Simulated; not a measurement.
**BGe (quartet): from Hartree-Fock to the top rungs at distance Ge1–B2 = 2.777 Å, cc-pVDZ**

Aim: climb from Hartree-Fock through coupled cluster and multireference methods for BGe (quartet) at one geometry and basis, and see what each rung misses.

The runs use an electronic-structure code, Gaussian basis; cc-pVDZ, core rule «outside noble gas», up to 15 orbitals frozen.

To be run: UHF; CCSD(T) on ROHF; CCSD(T) on UHF; BCCD(T) on ROHF; CISD; CCSDT(Q) on ROHF; CCSDT(Q) on UHF; CASSCF and MRCISD+Q, 5 electrons in 5 orbitals; CASSCF and NEVPT2, 5 electrons in 5 orbitals; CASSCF and MRCISD+Q, 7 electrons in 8 orbitals; CASSCF and MRCISD+Q(relaxed), 7 electrons in 8 orbitals; CASSCF and NEVPT2, 7 electrons in 8 orbitals; Full CI.

16 further runs of the same task are left out: 1 for a known fault of the program, 11 that didn't finish, 4 set aside as unsound or not needed.

## Step 1: The geometry

The geometry derives from a PBE0/def2-TZVP stationary point (not a proven minimum). One bond is set to the value named and the two fragments are kept rigid. No spin-orbit coupling is included. The filled d shell of Ge may be among the frozen orbitals whatever the setting's name suggests; the logs give the count.

2 atoms, charge 0, spin multiplicity 4.

Atoms are counted from 1 here; the program's logs count them from 0.

No contacts short enough for the rule that draws bonds.

In the tables R marks a restricted open-shell determinant and U an unrestricted one; 'pair' is the active space of 5 electrons in 5 orbitals; 'valence' is the active space of 7 electrons in 8 orbitals; energies count from the table's Hartree-Fock row.

## Step 2: UHF

in.yaml reads:

```yaml
crystal:
  periodic: [false, false, false]
  atoms:
    - {symbol: Ge, position_ang: [0.000000, 0.000000, 0.000000]}
    - {symbol: B, position_ang: [0.000000, 0.000000, 2.777000]}
basis:
  gaussian: {orbitals: cc-pVDZ}
magnetization: {spin_polarized: true, initial_magnetization: 3}
hamiltonian: {xc: hf}
output: {orbitals: {seedname: orbitals}}
```

Launch:

```sh
dft run in.yaml --threads 1 --pin off --events-out ev --progress --plain --max-ram 2393MiB
```

The program printed:

```text
Functional definition: HF
  name "HF"
  cite "Fock, Z. Phys. 61, 126 (1930) doi:10.1007/BF01340294"
  parent pbe
  exchange = exact_x
  correlation = 0
462 factors; integrals over basis functions are off by at most 1.1e-3 eV
mean field evaluation 1: about -57138.5354 eV, gradient 6.8e0 eV
mean field evaluation 2: about -57138.5492 eV, gradient 6.9e0 eV
mean field evaluation 4: about -57139.3599 eV, gradient 1.8e0 eV
mean field evaluation 8: about -57139.6833 eV, gradient 3.6e-1 eV
mean field evaluation 16: about -57139.6916 eV, gradient 1.7e-5 eV
mean field evaluation 32: about -57139.6297 eV, gradient 3.5e-1 eV
mean field evaluation 64: about -57139.6817 eV, gradient 2.6e-1 eV
mean field evaluation 96: about -57138.8420 eV, gradient 3.9e-1 eV
mean field evaluation 128: about -57139.6909 eV, gradient 1.1e-1 eV
mean field evaluation 160: about -57137.6972 eV, gradient 4.0e0 eV
mean field evaluation 192: about -57130.5849 eV, gradient 6.7e0 eV
mean field -57139.69159848 eV, -2099.8449355701 hartree, gradient 1.7e-5 eV, S^2 3.768432; 4 other end points of the search recorded, 0 dependent functions left out
reference -57139.69159848 eV, -2099.8449355701 hartree; 20, 17 occupied and 21, 24 virtual orbitals, 462 factors
Total energy: -57139.69159848 eV, -2099.8449355701 hartree
```

Run time: 3.2 s. Hardware: 1 thread of Arm Neoverse N1, shared host.

From the report: ⟨S²⟩ of the determinant 3.768 (pure quartet: 3.75).

## Step 3: CCSD(T) on ROHF

in.yaml reads:

```yaml
crystal:
  periodic: [false, false, false]
  atoms:
    - {symbol: Ge, position_ang: [0.000000, 0.000000, 0.000000]}
    - {symbol: B, position_ang: [0.000000, 0.000000, 2.777000]}
basis:
  gaussian: {orbitals: cc-pVDZ}
magnetization: {spin_polarized: false, initial_magnetization: 3}
correlation: {method: ccsd_t, electrons: outside_noble_gas}
```

Same command.

The program printed, cut to the lines that bear on the results:

```text
Functional definition: HF
  name "HF"
  cite "Fock, Z. Phys. 61, 126 (1930) doi:10.1007/BF01340294"
  parent pbe
[...]
462 factors; integrals over basis functions are off by at most 1.1e-3 eV
[...]
mean field -57139.54037241 eV, -2099.8393781144 hartree, gradient 5.0e-6 eV, S^2 3.750000; 18 other end points of the search recorded, 0 dependent functions left out
[...]
determinant -57139.54037241 eV, -2099.8393781144 hartree, with singles and doubles -57143.30113312 eV, -2099.9775835214 hartree
determinant -57139.19628966 eV, -2099.8267333066 hartree, with singles and doubles -57143.17261371 eV, -2099.9728605203 hartree
determinant -57139.16967764 eV, -2099.8257553328 hartree, with singles and doubles -57143.22315434 eV, -2099.9747178541 hartree
determinant -57138.79299820 eV, -2099.8119126190 hartree, with singles and doubles -57142.34037613 eV, -2099.9422763534 hartree
[...]
determinant -57137.39811817 eV, -2099.7606517232 hartree, with singles and doubles -57140.90497568 eV, -2099.8895263598 hartree
determinant -57139.54037241 eV, -2099.8393781144 hartree, with singles and doubles -57143.30094925 eV, -2099.9775767645 hartree
determinant -57139.19628966 eV, -2099.8267333066 hartree, with singles and doubles -57143.19319489 eV, -2099.9736168646 hartree
determinant -57139.16967764 eV, -2099.8257553328 hartree, with singles and doubles -57143.23610410 eV, -2099.9751937491 hartree
[...]
15 core orbitals not correlated: weight in the atoms' cores, before any rotation towards them, 1.000 or more for the frozen orbitals, at most 0.000 for the correlated occupied ones
reference -57139.54037241 eV, -2099.8393781144 hartree; 5, 2 occupied and 21, 24 virtual orbitals, 462 factors
second order -2.53712675 eV of doubles, -0.08484982 eV of singles
cycle   1  -3.76057701 eV  change   -1.6e-7 eV  update   2.2e-6
perturbative correction -0.19032315 eV, -0.0069942467 hartree
Total energy: -57143.49127256 eV, -2099.9845710172 hartree
```

Run time: 16 s. Hardware: 1 thread of Arm Neoverse N1, shared host.

From the report: correlation -3.9509 eV; T1 0.087; largest double amplitude 0.13.

## Step 4: CCSD(T) on UHF

Changes to in.yaml since step 3:

```diff
@@ -7,3 +7,3 @@
   gaussian: {orbitals: cc-pVDZ}
-magnetization: {spin_polarized: false, initial_magnetization: 3}
+magnetization: {spin_polarized: true, initial_magnetization: 3}
 correlation: {method: ccsd_t, electrons: outside_noble_gas}
```

Same command.

The program printed, cut to the lines that bear on the results:

```text
Functional definition: HF
  name "HF"
  cite "Fock, Z. Phys. 61, 126 (1930) doi:10.1007/BF01340294"
  parent pbe
[...]
462 factors; integrals over basis functions are off by at most 1.1e-3 eV
[...]
mean field -57139.69159848 eV, -2099.8449355701 hartree, gradient 3.3e-6 eV, S^2 3.768432; 21 other end points of the search recorded, 0 dependent functions left out
determinant -57139.69159848 eV, -2099.8449355701 hartree, with singles and doubles -57143.31099998 eV, -2099.9779461219 hartree
determinant -57139.43206704 eV, -2099.8353979656 hartree, with singles and doubles -57143.14227006 eV, -2099.9717454116 hartree
determinant -57139.34293659 eV, -2099.8321224822 hartree, with singles and doubles -57143.24266899 eV, -2099.9754350043 hartree
determinant -57139.08556022 eV, -2099.8226640748 hartree, with singles and doubles -57142.34888051 eV, -2099.9425888834 hartree
[...]
determinant -57136.23557997 eV, -2099.7179292323 hartree, with singles and doubles -57139.73844170 eV, -2099.8466570267 hartree
determinant -57139.69159848 eV, -2099.8449355701 hartree, with singles and doubles -57143.31097020 eV, -2099.9779450275 hartree
determinant -57139.43206704 eV, -2099.8353979656 hartree, with singles and doubles -57143.17729916 eV, -2099.9730327073 hartree
determinant -57139.34293659 eV, -2099.8321224822 hartree, with singles and doubles -57143.25656597 eV, -2099.9759457091 hartree
15 core orbitals not correlated: weight in the atoms' cores, before any rotation towards them, 1.000 or more for the frozen orbitals, at most 0.000 for the correlated occupied ones
reference -57139.69159848 eV, -2099.8449355701 hartree; 5, 2 occupied and 21, 24 virtual orbitals, 462 factors
second order -2.44863987 eV of doubles, -0.00000000 eV of singles
cycle   1  -3.61937208 eV  change   -3.6e-7 eV  update   2.5e-6
perturbative correction -0.18656934 eV, -0.0068562967 hartree
Total energy: -57143.49753990 eV, -2099.9848013374 hartree
```

Run time: 17 s. Hardware: 1 thread of Arm Neoverse N1, shared host.

From the report: ⟨S²⟩ of the determinant 3.768 (pure quartet: 3.75); correlation -3.8059 eV; T1 0.088; largest double amplitude 0.13.

## Step 5: BCCD(T) on ROHF

in.yaml reads:

```yaml
crystal:
  periodic: [false, false, false]
  atoms:
    - {symbol: Ge, position_ang: [0.000000, 0.000000, 0.000000]}
    - {symbol: B, position_ang: [0.000000, 0.000000, 2.777000]}
basis:
  gaussian: {orbitals: cc-pVDZ}
magnetization: {spin_polarized: false, initial_magnetization: 3}
correlation: {method: bccd_t, electrons: outside_noble_gas}
```

Launched as before.

The program printed, cut to the lines that bear on the results:

```text
Functional definition: HF
  name "HF"
  cite "Fock, Z. Phys. 61, 126 (1930) doi:10.1007/BF01340294"
  parent pbe
[...]
462 factors; integrals over basis functions are off by at most 1.1e-3 eV
[...]
mean field -57139.54037241 eV, -2099.8393781144 hartree, gradient 5.0e-6 eV, S^2 3.750000; 18 other end points of the search recorded, 0 dependent functions left out
[...]
determinant -57139.54037241 eV, -2099.8393781144 hartree, with singles and doubles -57143.30113312 eV, -2099.9775835214 hartree
determinant -57139.19628966 eV, -2099.8267333066 hartree, with singles and doubles -57143.17261371 eV, -2099.9728605203 hartree
determinant -57139.16967764 eV, -2099.8257553328 hartree, with singles and doubles -57143.22315434 eV, -2099.9747178541 hartree
determinant -57138.79299820 eV, -2099.8119126190 hartree, with singles and doubles -57142.34037613 eV, -2099.9422763534 hartree
[...]
determinant -57139.19628966 eV, -2099.8267333066 hartree, with singles and doubles -57143.19319489 eV, -2099.9736168646 hartree
determinant -57139.16967764 eV, -2099.8257553328 hartree, with singles and doubles -57143.23610410 eV, -2099.9751937491 hartree
[...]
15 core orbitals not correlated: weight in the atoms' cores, before any rotation towards them, 1.000 or more for the frozen orbitals, at most 0.000 for the correlated occupied ones
reference -57139.54037241 eV, -2099.8393781144 hartree; 5, 2 occupied and 21, 24 virtual orbitals, 462 factors
second order -2.53712675 eV of doubles, -0.08484982 eV of singles
cycle   1  -3.75071963 eV  change    9.9e-3 eV  update   5.6e-2
[...]
cycle  15  -3.70533230 eV  change    3.6e-6 eV  update   2.3e-6
perturbative correction -0.24220753 eV, -0.0089009626 hartree
WARN: the results are in doubt because among natural orbitals full CI differs from the method by -0.096 eV
Total energy: -57143.48791224 eV, -2099.9844475276 hartree
In doubt: among natural orbitals full CI differs from the method by -0.096 eV
```

Run time: 16 s. Hardware: 1 thread of Arm Neoverse N1, shared host.

From the report: correlation -3.9475 eV; largest double amplitude 0.11. The program marks this result as in doubt; its last lines say why.

## Step 6: CISD

Changes to in.yaml since step 5:

```diff
@@ -8,2 +8,2 @@
 magnetization: {spin_polarized: false, initial_magnetization: 3}
-correlation: {method: bccd_t, electrons: outside_noble_gas}
+correlation: {active_space: {ras: {orbitals: [2, 3, 21], electrons: 7, max_holes: 2, max_particles: 2}, fixed_orbitals: true}}
```

The command is unchanged.

The program printed, cut to the lines that bear on the results:

```text
Functional definition: HF
  name "HF"
  cite "Fock, Z. Phys. 61, 126 (1930) doi:10.1007/BF01340294"
  parent pbe
[...]
462 factors; integrals over basis functions are off by at most 1.1e-3 eV
[...]
mean field -57139.54037241 eV, -2099.8393781144 hartree, gradient 5.0e-6 eV, S^2 3.750000; 15 other end points of the search recorded, 0 dependent functions left out
reference -57139.54037241 eV, -2099.8393781144 hartree; 20, 17 occupied and 21, 24 virtual orbitals, 462 factors
state -57143.07834352 eV, -2099.9693961547 hartree
Total energy: -57143.07834352 eV, -2099.9693961547 hartree
```

Wall time 8.5 s (1 thread of Arm Neoverse N1, shared host).

From the report: 6,478 determinants.

## Step 7: CCSDT(Q) on ROHF

Changes to in.yaml since step 6:

```diff
@@ -8,2 +8,2 @@
 magnetization: {spin_polarized: false, initial_magnetization: 3}
-correlation: {active_space: {ras: {orbitals: [2, 3, 21], electrons: 7, max_holes: 2, max_particles: 2}, fixed_orbitals: true}}
+correlation: {method: ccsdt_q, electrons: outside_noble_gas}
```

Launched as before.

The program printed, cut to the lines that bear on the results:

```text
Functional definition: HF
  name "HF"
  cite "Fock, Z. Phys. 61, 126 (1930) doi:10.1007/BF01340294"
  parent pbe
[...]
764 factors; integrals over basis functions are off by at most 2.0e-7 eV
[...]
mean field -57139.54039200 eV, -2099.8393788346 hartree, gradient 7.7e-6 eV, S^2 3.750000; 20 other end points of the search recorded, 0 dependent functions left out
[...]
determinant -57139.54039200 eV, -2099.8393788346 hartree, with singles and doubles -57143.30114972 eV, -2099.9775841314 hartree
determinant -57139.19631318 eV, -2099.8267341709 hartree, with singles and doubles -57143.17262962 eV, -2099.9728611050 hartree
determinant -57139.16970242 eV, -2099.8257562437 hartree, with singles and doubles -57143.22315015 eV, -2099.9747177002 hartree
determinant -57138.79302049 eV, -2099.8119134382 hartree, with singles and doubles -57142.34039810 eV, -2099.9422771608 hartree
[...]
determinant -57139.54039200 eV, -2099.8393788346 hartree, with singles and doubles -57143.30096639 eV, -2099.9775773944 hartree
determinant -57139.19631318 eV, -2099.8267341709 hartree, with singles and doubles -57143.19321475 eV, -2099.9736175945 hartree
determinant -57139.16970242 eV, -2099.8257562437 hartree, with singles and doubles -57143.23610072 eV, -2099.9751936248 hartree
15 core orbitals not correlated: weight in the atoms' cores, before any rotation towards them, 1.000 or more for the frozen orbitals, at most 0.000 for the correlated occupied ones
reference -57139.54039200 eV, -2099.8393788346 hartree; 5, 2 occupied and 21, 24 virtual orbitals, 764 factors
second order -2.53712510 eV of doubles, -0.08484955 eV of singles
cycle   1  -3.25714927 eV  change   -6.3e-1 eV  update   1.0e-1
[...]
cycle  22  -4.05653980 eV  change    3.8e-8 eV  update   7.7e-7
perturbative correction -0.03257723 eV, -0.0011971911 hartree
Total energy: -57143.62950903 eV, -2099.9896511138 hartree
```

It took 26 s on 1 thread of Arm Neoverse N1, shared host.

From the report: correlation -4.0891 eV; T1 0.115; largest double amplitude 0.19.

## Step 8: CCSDT(Q) on UHF

Changes to in.yaml since step 7:

```diff
@@ -7,3 +7,3 @@
   gaussian: {orbitals: cc-pVDZ}
-magnetization: {spin_polarized: false, initial_magnetization: 3}
+magnetization: {spin_polarized: true, initial_magnetization: 3}
 correlation: {method: ccsdt_q, electrons: outside_noble_gas}
```

Launched as before.

The program printed, cut to the lines that bear on the results:

```text
Functional definition: HF
  name "HF"
  cite "Fock, Z. Phys. 61, 126 (1930) doi:10.1007/BF01340294"
  parent pbe
[...]
764 factors; integrals over basis functions are off by at most 2.0e-7 eV
[...]
mean field -57139.69161773 eV, -2099.8449362777 hartree, gradient 4.6e-6 eV, S^2 3.768432; 21 other end points of the search recorded, 0 dependent functions left out
determinant -57139.69161773 eV, -2099.8449362777 hartree, with singles and doubles -57143.31101668 eV, -2099.9779467355 hartree
determinant -57139.43208901 eV, -2099.8353987729 hartree, with singles and doubles -57143.14229164 eV, -2099.9717462049 hartree
determinant -57139.34296023 eV, -2099.8321233508 hartree, with singles and doubles -57143.24268901 eV, -2099.9754357400 hartree
determinant -57139.08558182 eV, -2099.8226648687 hartree, with singles and doubles -57142.34890330 eV, -2099.9425897210 hartree
[...]
determinant -57139.69161773 eV, -2099.8449362777 hartree, with singles and doubles -57143.31098653 eV, -2099.9779456275 hartree
determinant -57139.43208901 eV, -2099.8353987729 hartree, with singles and doubles -57143.17731876 eV, -2099.9730334276 hartree
determinant -57139.34296023 eV, -2099.8321233508 hartree, with singles and doubles -57143.25658548 eV, -2099.9759464261 hartree
15 core orbitals not correlated: weight in the atoms' cores, before any rotation towards them, 1.000 or more for the frozen orbitals, at most 0.000 for the correlated occupied ones
reference -57139.69161773 eV, -2099.8449362777 hartree; 5, 2 occupied and 21, 24 virtual orbitals, 764 factors
second order -2.44863751 eV of doubles, -0.00000000 eV of singles
cycle   1  -3.08249664 eV  change   -6.3e-1 eV  update   1.0e-1
[...]
cycle  24  -3.91323253 eV  change   -4.5e-7 eV  update   2.6e-7
perturbative correction -0.04326315 eV, -0.0015898914 hartree
Total energy: -57143.64811341 eV, -2099.9903348121 hartree
```

Run time: 30 s. Hardware: 1 thread of Arm Neoverse N1, shared host.

From the report: ⟨S²⟩ of the determinant 3.768 (pure quartet: 3.75); correlation -3.9565 eV; T1 0.118; largest double amplitude 0.19.

## Step 9: CASSCF and MRCISD+Q, 5 electrons in 5 orbitals

in.yaml reads:

```yaml
crystal:
  periodic: [false, false, false]
  atoms:
    - {symbol: Ge, position_ang: [0.000000, 0.000000, 0.000000]}
    - {symbol: B, position_ang: [0.000000, 0.000000, 2.777000]}
basis:
  gaussian: {orbitals: cc-pVDZ}
magnetization: {spin_polarized: false, initial_magnetization: 3}
correlation: {method: fic_mrcisd_q, electrons: outside_noble_gas, active_space: {window: {electrons: 5, orbitals: 5}}}
```

Same command.

The program printed, cut to the lines that bear on the results:

```text
Functional definition: HF
  name "HF"
  cite "Fock, Z. Phys. 61, 126 (1930) doi:10.1007/BF01340294"
  parent pbe
[...]
462 factors; integrals over basis functions are off by at most 1.1e-3 eV
[...]
mean field -57139.54037241 eV, -2099.8393781144 hartree, gradient 5.0e-6 eV, S^2 3.750000; 15 other end points of the search recorded, 0 dependent functions left out
reference -57139.54037241 eV, -2099.8393781144 hartree; 20, 17 occupied and 21, 24 virtual orbitals, 462 factors
state -57140.02591190 eV, -2099.8572213618 hartree
contracted CI cycle   1: correlation 0.00000000 eV, 0.0000000000 hartree, residual 9.90e0 eV
contracted CI cycle   2: correlation -2.78332863 eV, -0.1022854405 hartree, residual 2.25e0 eV
contracted CI cycle   3: correlation -2.95611216 eV, -0.1086351181 hartree, residual 1.06e0 eV
contracted CI cycle   4: correlation -3.00083436 eV, -0.1102786289 hartree, residual 5.69e-1 eV
[...]
contracted CI cycle   5: correlation -3.16430188 eV, -0.1162859492 hartree, residual 2.11e-1 eV
contracted CI cycle   6: correlation -3.16611222 eV, -0.1163524780 hartree, residual 1.19e-1 eV
contracted CI cycle   7: correlation -3.16656403 eV, -0.1163690818 hartree, residual 4.76e-2 eV
contracted CI cycle   8: correlation -3.16662396 eV, -0.1163712840 hartree, residual 1.50e-2 eV
contracted CI cycle   9: correlation -3.16663179 eV, -0.1163715717 hartree, residual 5.97e-3 eV
contracted CI cycle  10: correlation -3.16663325 eV, -0.1163716257 hartree, residual 2.50e-3 eV
contracted CI cycle  11: correlation -3.16663347 eV, -0.1163716335 hartree, residual 9.01e-4 eV
state -57139.87951598 eV, -2099.8518414107 hartree; corrected -57143.50033430 eV, -2099.9849040298 hartree
state -57139.87951598 eV, -2099.8518414107 hartree; corrected -57143.50033430 eV, -2099.9849040298 hartree
WARN: the results are in doubt because another end's mean lies 0.146 eV lower, and its corrected mean 0.050 eV higher
Total energy: -57143.50033430 eV, -2099.9849040298 hartree
In doubt: another end's mean lies 0.146 eV lower, and its corrected mean 0.050 eV higher
```

It took 13 s on 1 thread of Arm Neoverse N1, shared host.

From the report: 11 determinants; active occupations 1.97, 1.00, 1.00, 1.00, 0.03. Mind the lines of doubt at the end of the log.

## Step 10: CASSCF and NEVPT2, 5 electrons in 5 orbitals

Changes to in.yaml since step 9:

```diff
@@ -8,2 +8,2 @@
 magnetization: {spin_polarized: false, initial_magnetization: 3}
-correlation: {method: fic_mrcisd_q, electrons: outside_noble_gas, active_space: {window: {electrons: 5, orbitals: 5}}}
+correlation: {method: sc_nevpt2, electrons: outside_noble_gas, active_space: {window: {electrons: 5, orbitals: 5}}}
```

Launched as before.

The program printed, cut to the lines that bear on the results:

```text
Functional definition: HF
  name "HF"
  cite "Fock, Z. Phys. 61, 126 (1930) doi:10.1007/BF01340294"
  parent pbe
[...]
462 factors; integrals over basis functions are off by at most 1.1e-3 eV
[...]
mean field -57139.54037241 eV, -2099.8393781144 hartree, gradient 5.0e-6 eV, S^2 3.750000; 15 other end points of the search recorded, 0 dependent functions left out
reference -57139.54037241 eV, -2099.8393781144 hartree; 20, 17 occupied and 21, 24 virtual orbitals, 462 factors
state -57140.02591190 eV, -2099.8572213618 hartree
state -57140.02591190 eV, -2099.8572213618 hartree; corrected -57142.23755588 eV, -2099.9384977787 hartree
state -57139.87951598 eV, -2099.8518414107 hartree
state -57139.87951598 eV, -2099.8518414107 hartree; corrected -57142.23755649 eV, -2099.9384978012 hartree
state -57139.87951598 eV, -2099.8518414107 hartree; corrected -57142.23755649 eV, -2099.9384978012 hartree
WARN: the results are in doubt because another end's mean lies 0.146 eV lower, and its corrected mean 0.000 eV higher
Total energy: -57142.23755649 eV, -2099.9384978012 hartree
In doubt: another end's mean lies 0.146 eV lower, and its corrected mean 0.000 eV higher
```

It took 12 s on 1 thread of Arm Neoverse N1, shared host.

From the report: 11 determinants; active occupations 1.97, 1.00, 1.00, 1.00, 0.03. The program marks this result as in doubt; its last lines say why.

[end of part 1 of 2]
